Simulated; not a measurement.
A first try at a short molecular-dynamics run of NbRh, space group P4/mmm, using the program's Python interface.

`nbrh.py`:
```python
import dft as az
from ase import Atoms
from ase.neighborlist import neighbor_list
import numpy as np

OCCUPATIONS = "fermi_dirac"
SMEARING_WIDTH = 0.15
CUTOFF = 450
KMESH = (2, 2, 2)
N_STEPS = 20
TEMPERATURE_K = 300

lattice = az.Lattice.of(
    (2.842, 0.0, 0.0),
    (0.0, 2.842, 0.0),
    (0.0, 0.0, 3.809),
)
sites = [
    ("Nb", (0.0, 0.0, 0.0)),
    ("Rh", (0.5, 0.5, 0.5)),
]
cell = az.Crystal(lattice=lattice)
for symbol, position in sites:
    cell = cell.atom(symbol, position)

setup = (
    cell.supercell(2, 2, 1).calculation()
    .functional(az.Functional.LDA)
    .occupations(OCCUPATIONS, width=SMEARING_WIDTH)
    .basis(CUTOFF)
    .kpoints(*KMESH)
    .md("npt_langevin", steps=N_STEPS, temperature=TEMPERATURE_K, pressure=0, initial_velocities="maxwell_boltzmann", seed=454)
)
steps = []


def collect(event):
    if event["event"] == "md_step":
        steps.append(event["data"])


done = setup.session().plan().execute(on_event=collect)
summary = done.report

print(" step   t (fs)     E_pot (eV)   E_kin (eV)    T (K)   P (GPa)")
for s in steps[::1]:
    print(f"{s['step']:5d} {s['time_fs']:8.1f} {s['lagrangian_ev']:14.4f} {s['e_kin_ev']:12.4f} {s['temperature_k']:8.1f} {s['instantaneous_pressure_gpa']:9.3f}")

temperature = np.array([s["temperature_k"] for s in steps])
print(f"mean temperature of the second half {temperature[len(steps) // 2 :].mean():.1f} K")

symbols = [site.symbol for site in done.lattice.sites]
pairs = np.concatenate([neighbor_list("d", Atoms(symbols, positions=s["positions_ang"], cell=done.lattice.cell_ang, pbc=True), 4.5) for s in steps[len(steps) // 2 :]])
counts, edges = np.histogram(pairs, bins=np.arange(0.5, 4.51, 0.25))
for low, count in zip(edges, counts / (len(symbols) * len(steps[len(steps) // 2 :]))):
    print(f"{low:4.2f}-{low + 0.25:4.2f} A  {count:6.2f} neighbours an atom")

kept = np.array([s["conserved_ev"] for s in steps], float)
print(f"conserved quantity (thermostat and barostat terms included) drifts by {1000 * (kept[-1] - kept[0]) / len(done.lattice.sites):+.3f} meV/atom")

track = np.array([s["positions_ang"] for s in steps])
names = np.array([site.symbol for site in done.lattice.sites])
for name in sorted(set(names)):
    msd = ((track[:, names == name] - track[0, names == name]) ** 2).sum(axis=2).mean(axis=1)
    print(f"mean square displacement of {name} (A^2):", np.round(msd[:: max(len(msd) // 6, 1)], 4))
```

```console
$ python nbrh.py
Traceback (most recent call last):
  File "nbrh.py", line 32, in <module>
    .md("npt_langevin", steps=N_STEPS, temperature=TEMPERATURE_K, pressure=0, initial_velocities="maxwell_boltzmann", seed=454)
     ~~^^^^^^^^^^^^^^^^^^^^^^^^^^^^^^^^^^^^^^^^^^^^^^^^^^^^^^^^^^^^^^^^^^^^^^^^^^^^^^^^^^^^^^^^^^^^^^^^^^^^^^^^^^^^^^^^^^^^^^^^
TypeError: MdStep.md() missing 1 required keyword-only argument: 'timestep'
```

Why does it end like this?

The fault: timestep left out. Mended:

The script, `nbrh.py`:
```python
import dft as az
from ase import Atoms
from ase.neighborlist import neighbor_list
import numpy as np

OCCUPATIONS = "fermi_dirac"
SMEARING_WIDTH = 0.15
CUTOFF = 450
KMESH = (2, 2, 2)
N_STEPS = 20
TEMPERATURE_K = 300

lattice = az.Lattice.of(
    (2.842, 0.0, 0.0),
    (0.0, 2.842, 0.0),
    (0.0, 0.0, 3.809),
)
sites = [
    ("Nb", (0.0, 0.0, 0.0)),
    ("Rh", (0.5, 0.5, 0.5)),
]
cell = az.Crystal(lattice=lattice)
for symbol, position in sites:
    cell = cell.atom(symbol, position)

setup = (
    cell.supercell(2, 2, 1).calculation()
    .functional(az.Functional.LDA)
    .occupations(OCCUPATIONS, width=SMEARING_WIDTH)
    .basis(CUTOFF)
    .kpoints(*KMESH)
    .md("npt_langevin", timestep=3.0, steps=N_STEPS, temperature=TEMPERATURE_K, pressure=0, initial_velocities="maxwell_boltzmann", seed=454)
)
steps = []


def collect(event):
    if event["event"] == "md_step":
        steps.append(event["data"])


done = setup.session().plan().execute(on_event=collect)
summary = done.report

print(" step   t (fs)     E_pot (eV)   E_kin (eV)    T (K)   P (GPa)")
for s in steps[::1]:
    print(f"{s['step']:5d} {s['time_fs']:8.1f} {s['lagrangian_ev']:14.4f} {s['e_kin_ev']:12.4f} {s['temperature_k']:8.1f} {s['instantaneous_pressure_gpa']:9.3f}")

temperature = np.array([s["temperature_k"] for s in steps])
print(f"mean temperature of the second half {temperature[len(steps) // 2 :].mean():.1f} K")

symbols = [site.symbol for site in done.lattice.sites]
pairs = np.concatenate([neighbor_list("d", Atoms(symbols, positions=s["positions_ang"], cell=done.lattice.cell_ang, pbc=True), 4.5) for s in steps[len(steps) // 2 :]])
counts, edges = np.histogram(pairs, bins=np.arange(0.5, 4.51, 0.25))
for low, count in zip(edges, counts / (len(symbols) * len(steps[len(steps) // 2 :]))):
    print(f"{low:4.2f}-{low + 0.25:4.2f} A  {count:6.2f} neighbours an atom")

kept = np.array([s["conserved_ev"] for s in steps], float)
print(f"conserved quantity (thermostat and barostat terms included) drifts by {1000 * (kept[-1] - kept[0]) / len(done.lattice.sites):+.3f} meV/atom")

track = np.array([s["positions_ang"] for s in steps])
names = np.array([site.symbol for site in done.lattice.sites])
for name in sorted(set(names)):
    msd = ((track[:, names == name] - track[0, names == name]) ** 2).sum(axis=2).mean(axis=1)
    print(f"mean square displacement of {name} (A^2):", np.round(msd[:: max(len(msd) // 6, 1)], 4))
```

After the fix:

```console
$ python nbrh.py
DeckWarning: md: disabling space-group detection — thermal motion breaks the input geometry's symmetry, so no spatial operation reduces the k-mesh or symmetrises the density; time reversal is kept, so that k and −k are solved as one point where they differ [...]
 step   t (fs)     E_pot (eV)   E_kin (eV)    T (K)   P (GPa)
    0      0.0    -42889.1584       0.2714    262.5    -5.291
    1      3.0    -42889.1571       0.3230    312.4    -5.155
    2      6.0    -42889.1533       0.3502    338.6    -4.817
    3      9.0    -42889.1488       0.2981    288.3    -4.221
    4     12.0    -42889.1414       0.2819    272.6    -3.334
    5     15.0    -42889.1275       0.2780    268.9    -2.338
    6     18.0    -42889.1081       0.2661    257.3    -1.302
    7     21.0    -42889.0870       0.2197    212.5    -0.286
    8     24.0    -42889.0626       0.2310    223.4     0.908
    9     27.0    -42889.0291       0.2833    273.9     2.248
   10     30.0    -42888.9914       0.2439    235.9     3.361
   11     33.0    -42888.9557       0.2160    208.9     4.311
   12     36.0    -42888.9210       0.2118    204.8     5.219
   13     39.0    -42888.8854       0.1984    191.9     6.113
   14     42.0    -42888.8518       0.1724    166.7     6.900
   15     45.0    -42888.8304       0.1345    130.0     7.349
   16     48.0    -42888.8254       0.1155    111.7     7.354
   17     51.0    -42888.8310       0.1430    138.3     7.141
   18     54.0    -42888.8396       0.1884    182.2     6.863
   19     57.0    -42888.8523       0.1847    178.6     6.253
   20     60.0    -42888.8693       0.1940    187.6     5.393
mean temperature of the second half 176.1 K
0.50-0.75 A    0.00 neighbours an atom
0.75-1.00 A    0.00 neighbours an atom
1.00-1.25 A    0.00 neighbours an atom
1.25-1.50 A    0.00 neighbours an atom
1.50-1.75 A    0.00 neighbours an atom
1.75-2.00 A    0.00 neighbours an atom
2.00-2.25 A    0.00 neighbours an atom
2.25-2.50 A    0.00 neighbours an atom
2.50-2.75 A    4.91 neighbours an atom
2.75-3.00 A    7.09 neighbours an atom
3.00-3.25 A    0.00 neighbours an atom
3.25-3.50 A    0.00 neighbours an atom
3.50-3.75 A    0.00 neighbours an atom
3.75-4.00 A    4.32 neighbours an atom
4.00-4.25 A    1.68 neighbours an atom
4.25-4.50 A    0.00 neighbours an atom
conserved quantity (thermostat and barostat terms included) drifts by -0.027 meV/atom
mean square displacement of Nb (A^2): [0.     0.0009 0.0032 0.0065 0.0103 0.0134 0.0135]
mean square displacement of Rh (A^2): [0.     0.0005 0.0024 0.0061 0.0107 0.0147 0.0158]
```
(Warnings from the package without file and line, shortened.)

Notes:
- Absolute energies stand on the zero of these potentials, so only differences at equal settings mean something.
- No spin polarisation was allowed.
- For a metal this mesh is far too coarse, so the numbers only illustrate the procedure.
- A Fermi-Dirac width this large means warm electrons, whose thermal share enters the free energy.
- The structure is a deposited one; some such entries were measured under pressure or heat, so a shift against it needn't be the functional's error alone.
- A small cell, a coarse mesh and a very short run: it shows the set-up and gives no equilibrium averages.
- The whole script took 64 s on 1 thread of Intel(R) Xeon(R) Platinum 8488C (Sapphire Rapids) (shared host), peak memory 0.59 GiB.
